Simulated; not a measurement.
# TaC: field gradients as cell or settings change

More tests of how the quadrupolar parameters of TaC respond to changes of cell, atoms or settings. The cell is an entry of the Crystallography Open Database (COD). Its positions were relaxed in an earlier run. Planned: z stretched by -3 %, ions relaxed; z stretched by -2 %, ions relaxed; z stretched by -1 %, ions relaxed; z stretched by +1 %, ions relaxed.

Program: an electronic-structure code. Level of theory: DFT, PBE, plane-wave PAW, default files, scalar-relativistic, frozen cores. These are calculated values, not measurements.

**What is known from experiment.**

Rietveld refinement of X-ray data from a commercial powder gives $a = 4.4557 \pm 0.0001$ Å at room temperature [1]. A 150 nm sputtered (111) film on sapphire, annealed at 1600 °C, is slightly rhombohedral, with a cell angle of 89.7° [2]; this describes the supported film, not the bulk cubic phase.

Magnetic susceptibility places the superconducting transition at 10.3 K both in loose powder [1] and in a flux-grown single crystal [3]. An s-wave fit to the crystal's specific heat gives a lower 9.7 K [3]. A 3 nm epitaxial (111) film on 4H-SiC has its resistive transition at 9.1 K, which the source considers consistent with stoichiometric cubic TaC [4]. Carbon vacancies, common in this carbide, lower the transition temperature.

The normal-state electronic specific-heat coefficient is $3.1 \pm 0.8$ mJ mol$^{-1}$ K$^{-2}$ for pressed powder [1]. The crystal gives 2.21 mJ mol$^{-1}$ K$^{-2}$, from a fit that left the coefficient free in case part of the sample was not superconducting [3]. Electron-phonon coupling raises this coefficient above the bare band-structure value by a factor $1+\lambda$.

The coupling constant $\lambda$, derived from the McMillan formula with $\mu^* = 0.13$, is $0.65 \pm 0.03$ for the powder [1] and 0.986 for the crystal [3]. With nearly equal transition temperatures, the difference lies in the Debye temperatures used; the larger $\lambda$ rests on a resistive one that is unusually low for so stiff a carbide, and is therefore doubtful.

Sources

[1] "Superconductivity and topological aspects of the rock-salt carbides NbC and TaC" (2020, arXiv:2006.02321)
[2] "Designing low-cost TaC virtual substrates for $Al_xGa_{1-x}N$ epitaxy" (2022, arXiv:2208.11769)
[3] "Superconductivity in centrosymmetric topological superconductor candidate TaC" (2021, arXiv:2102.02003)
[4] "Bottom-up growth of monolayer honeycomb SiC" (2023, arXiv:2301.06498)

This is context; the session makes no direct comparison.

## (1) The structure to begin with

It takes space group Fm-3m (No. 225, cubic). The conventional cell has a = 4.490 Å, b = 4.490 Å, c = 4.490 Å, α = 90.00°, β = 90.00°, γ = 90.00°. Ta (site symmetry m-3m) is surrounded by 6 C at 2.25 Å. C (site symmetry m-3m) is surrounded by 6 Ta at 2.25 Å.

Structure file:

```
Ta C
1.0
     0.00000    2.24500    2.24500
     2.24500    0.00000    2.24500
     2.24500    2.24500    0.00000
Ta C
1 1
Direct
  0.00000 0.00000 0.00000
  0.50000 0.50000 0.50000
```

The earlier run gave: no gap over 0.1 eV on the mesh, largest force 0.000 eV/Å, pressure -3.0 GPa.

Site by site (atoms counted from 1):

| site | atoms | first shell | V_zz (10²¹ V/m²) | η | C_Q (MHz) |
| --- | --- | --- | --- | --- | --- |
| Ta | 1 | 6 C at 2.25 Å | 0.00 | – | 0 (¹⁸¹Ta) |
| C | 2 | 6 Ta at 2.25 Å | 0.00 | – | – |

C_Q = eQV_zz/h, which is 24.18 MHz for Q = 1 b and V_zz = 10²¹ V/m²; η = (V_xx − V_yy)/V_zz. Q values from Pyykkö, Mol. Phys. 116, 1328 (2018). A dash under C_Q marks elements without a common quadrupolar isotope.

## (2) Z stretched by -3 %, ions relaxed

The input, input.yaml:

```yaml
crystal:
  lattice:
    - [0.0, 2.245, 2.17765]
    - [2.245, 0.0, 2.17765]
    - [2.245, 2.245, 0.0]
  atoms:
    - { symbol: Ta, position: [0.0, 0.0, 0.0], spin: 1.0 }
    - { symbol: C, position: [0.5, 0.5, 0.5] }
magnetization:
  spin_polarized: true
kpoints:
  mp_grid: { grid: [18, 18, 18] }
scf:
  occupations: { method: fermi_dirac, width: 0.05 }
hamiltonian:
  xc: pbe
  pseudopotentials: { kind: paw, frozen_core: stored }
output:
  forces: true
  stress: true
  populations: true
  efg: { quadrupole_moments_barn: { Ta: 3.17 } }
relax:
  f_tol: 0.02
  max_steps: 60
```

Launch:

```bash
$ dft run input.yaml --threads 1 --pin off --max-ram 3072MiB --backend cpu --events-out ev --progress --plain --runs-dir out
```

What it wrote:

```text
Warning: output.stress: scf.convergence.dr2_threshold = 1e-7 eV (the SCF's general default) is looser than the 2e-10 eV advised for a printed stress (1e-10 eV for each atom of the cell: 2). What an SCF threshold leaves in a stress goes as its square root, and in the free energy as the threshold itself, and one threshold admits the most on a small cell: of the crystals measured, under no hybrid functional and no lock of the moments, on runs that ended without the residual-converged pass, on stresses that held no estimate of that error, the worst erred by over 100 MPa in a component at 1e-7 eV an atom and by under 5 at 1e-10. Every solve of this run answers to scf.convergence.dr2_threshold, and the tensor of one is reported: a single SCF on the reported geometry and on this run's grids (its basis.xc_grid and basis.ecutrho_ratio typed), with scf.convergence.dr2_threshold at 2e-10 eV or tighter, prints it and tightens no other solve. Else set scf.convergence.dr2_threshold to 2e-10 eV or tighter. The threshold is an SCF's pass mark: one that does not reach it within its budget of iterations ends unconverged, or closes short of it on a stop that the run arms, and scf.convergence.dr2_threshold's page says what that costs each kind of run
Warning: RAYON_NUM_THREADS=1 ignored (pool sized by the plan → 1); use --threads N
Ta: output.efg is read without spin–orbit coupling, which moves field gradients at and beside such atoms by some per cent and up to a factor of two; PAW files take it under magnetization.noncollinear and magnetization.spin_orbit
Engine: dft, x86_64-unknown-linux-gnu
Pseudopotentials: kind: paw
Pseudopotential: Ta, paw, valence charge 13, recommended cutoff 420 eV (normal), Ta.paw
Pseudopotential: C, paw, valence charge 4, recommended cutoff 420 eV (normal), C.paw
Functional definition: PBE
  parameter kappa = 0.804
  parameter beta = 0.06672455060314922
  exchange = pbe_x(kappa = kappa, mu = beta*pi^2/3)
  correlation = pbe_c(beta = beta)
Crystal: 2 atoms, lattice volume = 21.951 Å³
Basis set: ecut = 420 eV, 427 PW (Γ), exchange–correlation on 48×48×48 points (8 copies of the dense FFT grid, shifted against one another)
Bands: 13, of which v1, the nominal top of the filled ones, is band 9 counted from 1 (8 counted from 0)
Symmetry: 16 space group operations
Space group: I4/mmm (ITA 139), of the structure as read, at distance tolerance 2.8e-5 Å
Magnetic group: BNS 139.531 (UNI 1191), of the structure as read, at distance tolerance 2.8e-5 Å
k-points: 480 of 5832
Non-local potential: Ta, projectors of the file, l = 0: 3, l = 1: 2, l = 2: 2, l = 3: 1
Non-local potential: C, projectors of the file, l = 0: 2, l = 1: 2, l = 2: 1
PAW form: soft (Blöchl's): semilocal exchange-correlation on the pseudo side does not see the compensation charge
PAW one-centre angular grid: Ta, 590 points (default); XC on 64 Gauss nodes
PAW one-centre angular grid: C, 110 points (default); XC on 64 Gauss nodes
Initial density: superposition of atomic densities (chi_scale 0.1, normalization cell, long waves kept (reshape's long-wave potential 0.00 eV rms))
Starting moments: Σ|m| = 1 μB on 1 of 2 sites
Initial wavefunctions: pseudopotential atomic-orbital guess
Functional: x = pbe(κ = 0.804, μ = 0.2195149727645171), c = pbe(β = 0.06672455060314922)
SCF iter   1: F=—  HF=-10185.165770 eV  |F-HF|=—  |Δ(HF+E_count)|=         —  Δρ=6.26e-2 (↑6.26e-2 ↓5.58e-2)  dr2=3.69e0  dr2_m=8.92e-2  M=0.247 μB ∫|m|=0.333 μB  β_m=0.30  ethr=3.10e-3  ⟨swp⟩=5.9  Hψ=62095  notcnv=0
Mixer restart at iter 1: flushing history
preconditioner: auto → none  [metal: Δε(μ)=0.011 eV  Ē_g=11.145 eV  σ=0.050 eV  W_gap=0.06  n_scr=8 (ndim 8)  ℏωp=23.8 eV  f_vac=0.000  D(μ)=0.44/eV (n_scr^D=0)  sad-step TF]
SCF iter   2: F=—  HF=-10184.525354 eV  |F-HF|=—  |Δ(HF+E_count)|=   6.40e-1  Δρ=4.03e-2 (↑4.03e-2 ↓3.35e-2)  dr2=1.32e0  dr2_m=5.01e-2  M=0.204 μB ∫|m|=0.283 μB  β_m=0.53  ethr=3.10e-3  ⟨swp⟩=2.1  Hψ=24736  notcnv=0  defer=176
SCF iter   3: F=—  HF=-10184.255071 eV  |F-HF|=—  |Δ(HF+E_count)|=   2.70e-1  Δρ=8.44e-3 (↑8.03e-3 ↓8.44e-3)  dr2=1.38e-2  dr2_m=6.50e-3  M=0.087 μB ∫|m|=0.147 μB  β_m=0.72  ethr=3.10e-3  ⟨swp⟩=2.3  Hψ=21393  notcnv=0  defer=176
SCF iter   4: F=—  HF=-10184.347279 eV  |F-HF|=—  |Δ(HF+E_count)|=         —  Δρ=3.62e-3 (↑3.14e-3 ↓3.62e-3)  dr2=3.20e-4  dr2_m=2.19e-3  M=0.011 μB ∫|m|=0.037 μB  β_m=0.72  ethr=8.13e-5  ⟨swp⟩=2.6  Hψ=29388  notcnv=0  defer=147
Mixer restart at iter 4: flushing history
SCF iter   5: F=—  HF=-10184.348580 eV  |F-HF|=—  |Δ(HF+E_count)|=   1.30e-3  Δρ=1.50e-3 (↑1.50e-3 ↓1.34e-3)  dr2=2.42e-5  dr2_m=4.03e-4  M=0.005 μB ∫|m|=0.019 μB  β_m=0.86  ethr=1.89e-6  ⟨swp⟩=2.2  Hψ=19762  notcnv=0  defer=147
SCF iter   6: F=—  HF=-10184.348954 eV  |F-HF|=—  |Δ(HF+E_count)|=   3.74e-4  Δρ=8.23e-4 (↑2.61e-4 ↓8.23e-4)  dr2=3.14e-4  dr2_m=1.81e-5  M=0.001 μB ∫|m|=0.005 μB  β_m=0.68  ethr=1.43e-7  ⟨swp⟩=2.5  Hψ=22520  notcnv=0  defer=147
SCF iter   7: F=—  HF=-10184.348907 eV  |F-HF|=—  |Δ(HF+E_count)|=   4.69e-5  Δρ=2.39e-4 (↑2.39e-4 ↓1.18e-4)  dr2=6.29e-6  dr2_m=5.68e-6  M=0.000 μB ∫|m|=0.003 μB  β_m=0.76  ethr=1.43e-7  ⟨swp⟩=3.0  Hψ=23561  notcnv=0  defer=147
SCF iter   8: F=—  HF=-10184.348914 eV  |F-HF|=—  |Δ(HF+E_count)|=   6.67e-6  Δρ=5.76e-5 (↑5.76e-5 ↓3.28e-5)  dr2=1.77e-7  dr2_m=3.94e-7  M=-0.000 μB ∫|m|=0.001 μB  β_m=0.81  ethr=3.70e-8  ⟨swp⟩=2.5  Hψ=18690  notcnv=0  defer=147
SCF iter   9: F=—  HF=-10184.348914 eV  |F-HF|=—  |Δ(HF+E_count)|=   4.79e-7  Δρ=5.82e-6 (↑5.82e-6 ↓5.74e-6)  dr2=4.61e-9  dr2_m=5.76e-9  M=-0.000 μB ∫|m|=0.000 μB  β_m=0.91  ethr=1.04e-9  ⟨swp⟩=2.1  Hψ=18937  notcnv=0  defer=147
SCF iter  10: F=—  HF=-10184.348914 eV  |F-HF|=—  |Δ(HF+E_count)|=   9.88e-9  Δρ=4.44e-7 (↑4.44e-7 ↓4.10e-7)  dr2=2.34e-11  dr2_m=2.85e-11  M=-0.000 μB ∫|m|=0.000 μB  β_m=0.95  ethr=2.71e-11  ⟨swp⟩=2.3  Hψ=20179  notcnv=0  defer=147
SCF iter  11: F=-10184.348914 eV  HF=-10184.348914 eV  |F-HF|=3.64e-12  |Δ(HF+E_count)|=  5.82e-11  Δρ=1.21e-7 (↑1.05e-7 ↓1.21e-7)  dr2=1.13e-11  dr2_m=5.70e-13  M=-0.000 μB ∫|m|=0.000 μB  ethr=1.00e-12  ⟨swp⟩=1.0  Hψ=35607  notcnv=0
WARN: the starting moments were not kept: the SCF closed with an absolute magnetisation of 6.5e-7 μB, where they sum to 1 μB in size (1 site). That is at most 0.1 of that sum. Measured as dr2_m measures the in/out step, that magnetisation stands 7.6e-14 eV from none, at or under the dr2_threshold of 1.0e-7 eV: it is no larger than a step whose dr2_m would equal this threshold. The system may hold no moment; this SCF shows only that its start led to no more than that. To try another start: raise the starting moments (crystal.atoms[].spin, magnetization.per_species, magnetization.initial_magnetization, or on a non-collinear deck that types none of these the spinor_matrix: blocks that start its atoms; where the total moment is fixed, keep their sum and leave initial_magnetization as it is; typed ones take the place of any that the run laid by itself, positive ones on a crystal's lanthanoids without a Hubbard term where scf.initial_density.shell_occupations: [] is typed) or, if the notice of its spin-set hold's release reads "site moments contracting" or "site moments show no strong build", lengthen the hold (scf.mixing.spin_hold: { on: { confirm: 4 } }). Each may lead to a state that holds a moment. A second SCF, from the converged charge density, with the starting moments and any scf.initial_density.shell_occupations laid on it anew, would have followed, and was not run: the deck does not ask for one (magnetization.retry_lost_moments is false, the default). To let it run, set magnetization.retry_lost_moments: true and run the deck again, where that key's refused combinations let it; where memory then withholds it, that run's warning says so.
SCF 1 converged in 11 iterations: F = -10184.348914 eV  dr2 = 1.13e-11
relax step   1: F+E_penalty+E_count = -10184.34891438 eV  Δ(F+E_penalty+E_count) = +0.000e0 eV  max|allowed force component| = 2.367e-29 eV/Å  Δτ_max = 0.0000 Å  (11 SCF iters, accepted)
NSCF: frozen V_eff on 480 k-points
the search or the solves at the SCF's close seem to have found levels that the self-consistency loop had missed (the run counts 1). By its estimate they hold under 1e-12 electrons; where the run keeps them, the occupations were computed again with them
SCF converged after 11 iterations
Magnetization: -0.0000 μB (8.5000 up, 8.5000 down)
Absolute magnetization: 0.0000 μB (∫|ρ↑−ρ↓|, with the PAW one-centre terms)
Spin contamination: 0.0000 ħ² per cell (⟨S²⟩ above its minimum at these occupations)
Per-site moments (μB) at R_I (Å): [(-1.7865990072469296e-7, 0.8982806249999997), (2.8086295081811384e-8, 0.8982806249999997)]
Free energy (F): -10184.348914 eV
Harris-Foulkes:  -10184.348914 eV  (|F-HF|=3.64e-12)
Internal energy: -10184.343489 eV  (E = F + TS)
E sigma→0 (E₀):  -10184.346202 eV
Entropy (-TS):   -0.005425 eV (-2.712 meV/atom)
Fermi energy:    20.182405 eV
--- Per-component energies (eV) ---
  E_band       = -61.681690
  E_kinetic    = 457.929554
  E_local      = -548.913857  (includes V_loc(G=0)·N_el)
  E_nonlocal   = 41.178054
  E_hartree    = 187.215715
  E_xc         = -268.421090
  E_vxc        = -266.164737  (∫ρ·V_xc dr)
  E_paw        = -8496.065452  (= ΣΔE_a)
  E_vpaw       = -120.142270  (= ΣTr[D̂ρ^β])
  E_aug_tail   = 0.000172  (compensation charges beyond the density's cutoff)
  E_ewald      = -1557.266587
  E_smearing   = -0.005425  (= −TS)
  E_closure    = 0.000000  (closes the sum)
  Σ components = -10184.348914   (vs F -10184.348914, Δ=0.00e0)
--- Forces (eV/Å), atoms counted from 1 ---
  atom   1  Ta     0.00000000     0.00000000    -0.00000000
  atom   2  C     -0.00000000    -0.00000000     0.00000000
  max |Σ_I F_I| component: 1.89e-29 eV/Å
--- Stress (GPa, compression-positive) ---
        1.162634       0.000000      -0.000000
        0.000000       1.162634      -0.000000
       -0.000000      -0.000000      20.954985
  P = ⅓ Tr σ = 7.7601 GPa (77.601 kbar)
--- PAW observables at the nuclei: V_zz in 10²¹ V/m², potentials from the cell's mean, atoms counted from 1 ---
  atom   1  Ta V_zz =   -14.467793   η = 0.0000   by run symmetry: allowed   C_q = -1108.9601 MHz
            electrostatic potential = -14500.654773 V   contact ρ = 8154447.403850 e/Å³   contact ρ_s (e/Å³): all electrons +0.000004, valence +0.000004
  atom   2  C  V_zz =    -0.592261   η = 0.0000   by run symmetry: allowed
            electrostatic potential = -431.078093 V   contact ρ = 868.467010 e/Å³   contact ρ_s (e/Å³): all electrons -0.000000, valence -0.000000
--- Band table (eV; the first three rows and the last of 960) ---
  k-point 0 ↑: bands = ["-48.5436", "-14.8223", "-14.8223", "-14.8004", "5.3265", "18.7226", "18.7226", "19.0780", "19.6199", "19.6199", "19.8022", "20.6483", "20.9924"]
  k-point 1 ↑: bands = ["-48.5422", "-14.8415", "-14.8252", "-14.8067", "5.4144", "18.3029", "18.5211", "18.7712", "19.2877", "19.4236", "20.0099", "21.3584", "21.6910"]
  k-point 2 ↑: bands = ["-48.5380", "-14.9067", "-14.8334", "-14.8142", "5.6726", "17.4208", "17.7956", "18.0006", "19.3769", "19.5061", "20.3987", "22.5172", "22.8754"]
  k-point 479 ↓: bands = ["-48.4749", "-15.4621", "-15.1031", "-15.1031", "7.4384", "15.5556", "15.8035", "18.2636", "18.2636", "22.8608", "24.3334", "24.3334", "27.3942"]
--- Relaxed structure (1 steps of the walk, 1 accepted, 0 SCFs on fresh bases) ---
  F+E_penalty+E_count = -10184.34891438 eV   max|allowed force component| = 2.367e-29 eV/Å
  atoms:
    - { symbol: Ta, position: [0.0, 0.0, 0.0] }
    - { symbol: C, position: [0.5000000000000001, 0.5000000000000001, 0.4999999999999999] }
--- Löwdin populations: 2 sites ---
  site symbol       q [e]    m [muB]
     0     Ta     12.1449    -0.0000
     1      C      4.7995     0.0000
  spilling = 0.003270 (of n_electrons = 17.000000)
```

It took 72 s on 1 thread of Intel Xeon at 2.50GHz (Skylake/Cascade Lake), shared host; peak memory 0.6 GiB.

No atom moved: the forces were under the tolerance from the start.

State: no gap over 0.1 eV on the mesh, largest force 0.000 eV/Å, pressure 7.8 GPa.

The printed gradients, by site:

```tsv
site	atoms	first shell	V_zz (10²¹ V/m²)	η	C_Q (MHz)
Ta	1	6 C at 2.18–2.25 Å	-14.47	0.00	-1109 (¹⁸¹Ta)
C	2	6 Ta at 2.18–2.25 Å	-0.59	0.00	–
```

Direction of the V_zz axis (Cartesian unit vector):

```tsv
site	atom	x	y	z
Ta	1	0.00	0.00	1.00
C	2	0.00	0.00	1.00
```

## (3) Z stretched by -2 %, ions relaxed

input.yaml: that of step 2 with these lines changed.

```diff
@@ -2,4 +2,4 @@
   lattice:
-    - [0.0, 2.245, 2.17765]
-    - [2.245, 0.0, 2.17765]
+    - [0.0, 2.245, 2.2001]
+    - [2.245, 0.0, 2.2001]
     - [2.245, 2.245, 0.0]
```

Launch:

```bash
$ dft run input.yaml --threads 1 --pin off --max-ram 3072MiB --backend cpu --events-out ev --progress --plain --runs-dir out
```

What it wrote, shortened:

```text
Warning: output.stress: scf.convergence.dr2_threshold = 1e-7 eV (the SCF's general default) is looser than the 2e-10 eV advised for a printed stress (1e-10 eV for each atom of the cell: 2). What an SCF threshold leaves in a stress goes as its square root, and in the free energy as the [...]
Warning: RAYON_NUM_THREADS=1 ignored (pool sized by the plan → 1); use --threads N
Ta: output.efg is read without spin–orbit coupling, which moves field gradients at and beside such atoms by some per cent and up to a factor of two; PAW files take it under magnetization.noncollinear and magnetization.spin_orbit
[...]
Pseudopotentials: kind: paw
Pseudopotential: Ta, paw, valence charge 13, recommended cutoff 420 eV (normal), Ta.paw
Pseudopotential: C, paw, valence charge 4, recommended cutoff 420 eV (normal), C.paw
Functional definition: PBE
[...]
Crystal: 2 atoms, lattice volume = 22.177 Å³
Basis set: ecut = 420 eV, 427 PW (Γ), exchange–correlation on 48×48×48 points (8 copies of the dense FFT grid, shifted against one another)
Bands: 13, of which v1, the nominal top of the filled ones, is band 9 counted from 1 (8 counted from 0)
Symmetry: 16 space group operations
[...]
WARN: the starting moments were not kept: the SCF closed with an absolute magnetisation of 7.7e-7 μB, where they sum to 1 μB in size (1 site). That is at most 0.1 of that sum. Measured as dr2_m measures the in/out step, that magnetisation stands 1.1e-13 eV from none, at or under the [...]
        0.000000      -0.180787      -0.000000
        0.000000       0.000000      11.868380
  P = ⅓ Tr σ = 3.8356 GPa (38.356 kbar)
--- PAW observables at the nuclei: V_zz in 10²¹ V/m², potentials from the cell's mean, atoms counted from 1 ---
  atom   1  Ta V_zz =    -9.426840   η = 0.0000   by run symmetry: allowed   C_q = -722.5697 MHz
            electrostatic potential = -14500.305034 V   contact ρ = 8154445.516172 e/Å³   contact ρ_s (e/Å³): all electrons +0.000012, valence +0.000009
  atom   2  C  V_zz =    -0.399062   η = 0.0000   by run symmetry: allowed
            electrostatic potential = -430.766042 V   contact ρ = 868.447947 e/Å³   contact ρ_s (e/Å³): all electrons -0.000000, valence -0.000000
--- Band table (eV; the first three rows and the last of 960) ---
  k-point 0 ↑: bands = ["-48.7982", "-15.0749", "-15.0749", "-15.0592", "5.1767", "18.5560", "18.5560", "18.7899", "19.4265", "19.4265", "19.5412", "20.4842", "20.7232"]
[...]
--- Relaxed structure (1 steps of the walk, 1 accepted, 0 SCFs on fresh bases) ---
  F+E_penalty+E_count = -10184.37194752 eV   max|allowed force component| = 2.367e-30 eV/Å
  atoms:
    - { symbol: Ta, position: [0.0, 0.0, 0.0] }
    - { symbol: C, position: [0.5, 0.5, 0.5] }
--- Löwdin populations: 2 sites ---
  site symbol       q [e]    m [muB]
     0     Ta     12.1395    -0.0000
     1      C      4.8044     0.0000
  spilling = 0.003301 (of n_electrons = 17.000000)
```

Run time: 70 s. Hardware: 1 thread of Intel Xeon at 2.50GHz (Skylake/Cascade Lake), shared host; peak memory 0.6 GiB.

No atom moved: the forces were under the tolerance from the start.

The run ends with no gap over 0.1 eV on the mesh, largest force 0.000 eV/Å, pressure 3.8 GPa.

What changed since step 2 (V_zz in 10²¹ V/m²):

```tsv
site	atoms	V_zz, step 2	V_zz, step 3	η, step 2	η, step 3
Ta	1	-14.47	-9.43	0.00	0.00
C	2	-0.59	-0.40	0.00	0.00
```

The sizes of the gradients above 0.15 moved by 35 % at Ta (-14.47 to -9.43). With rigid cores the core electrons don't respond to the crystal's field.

[end of part 1 of 2]
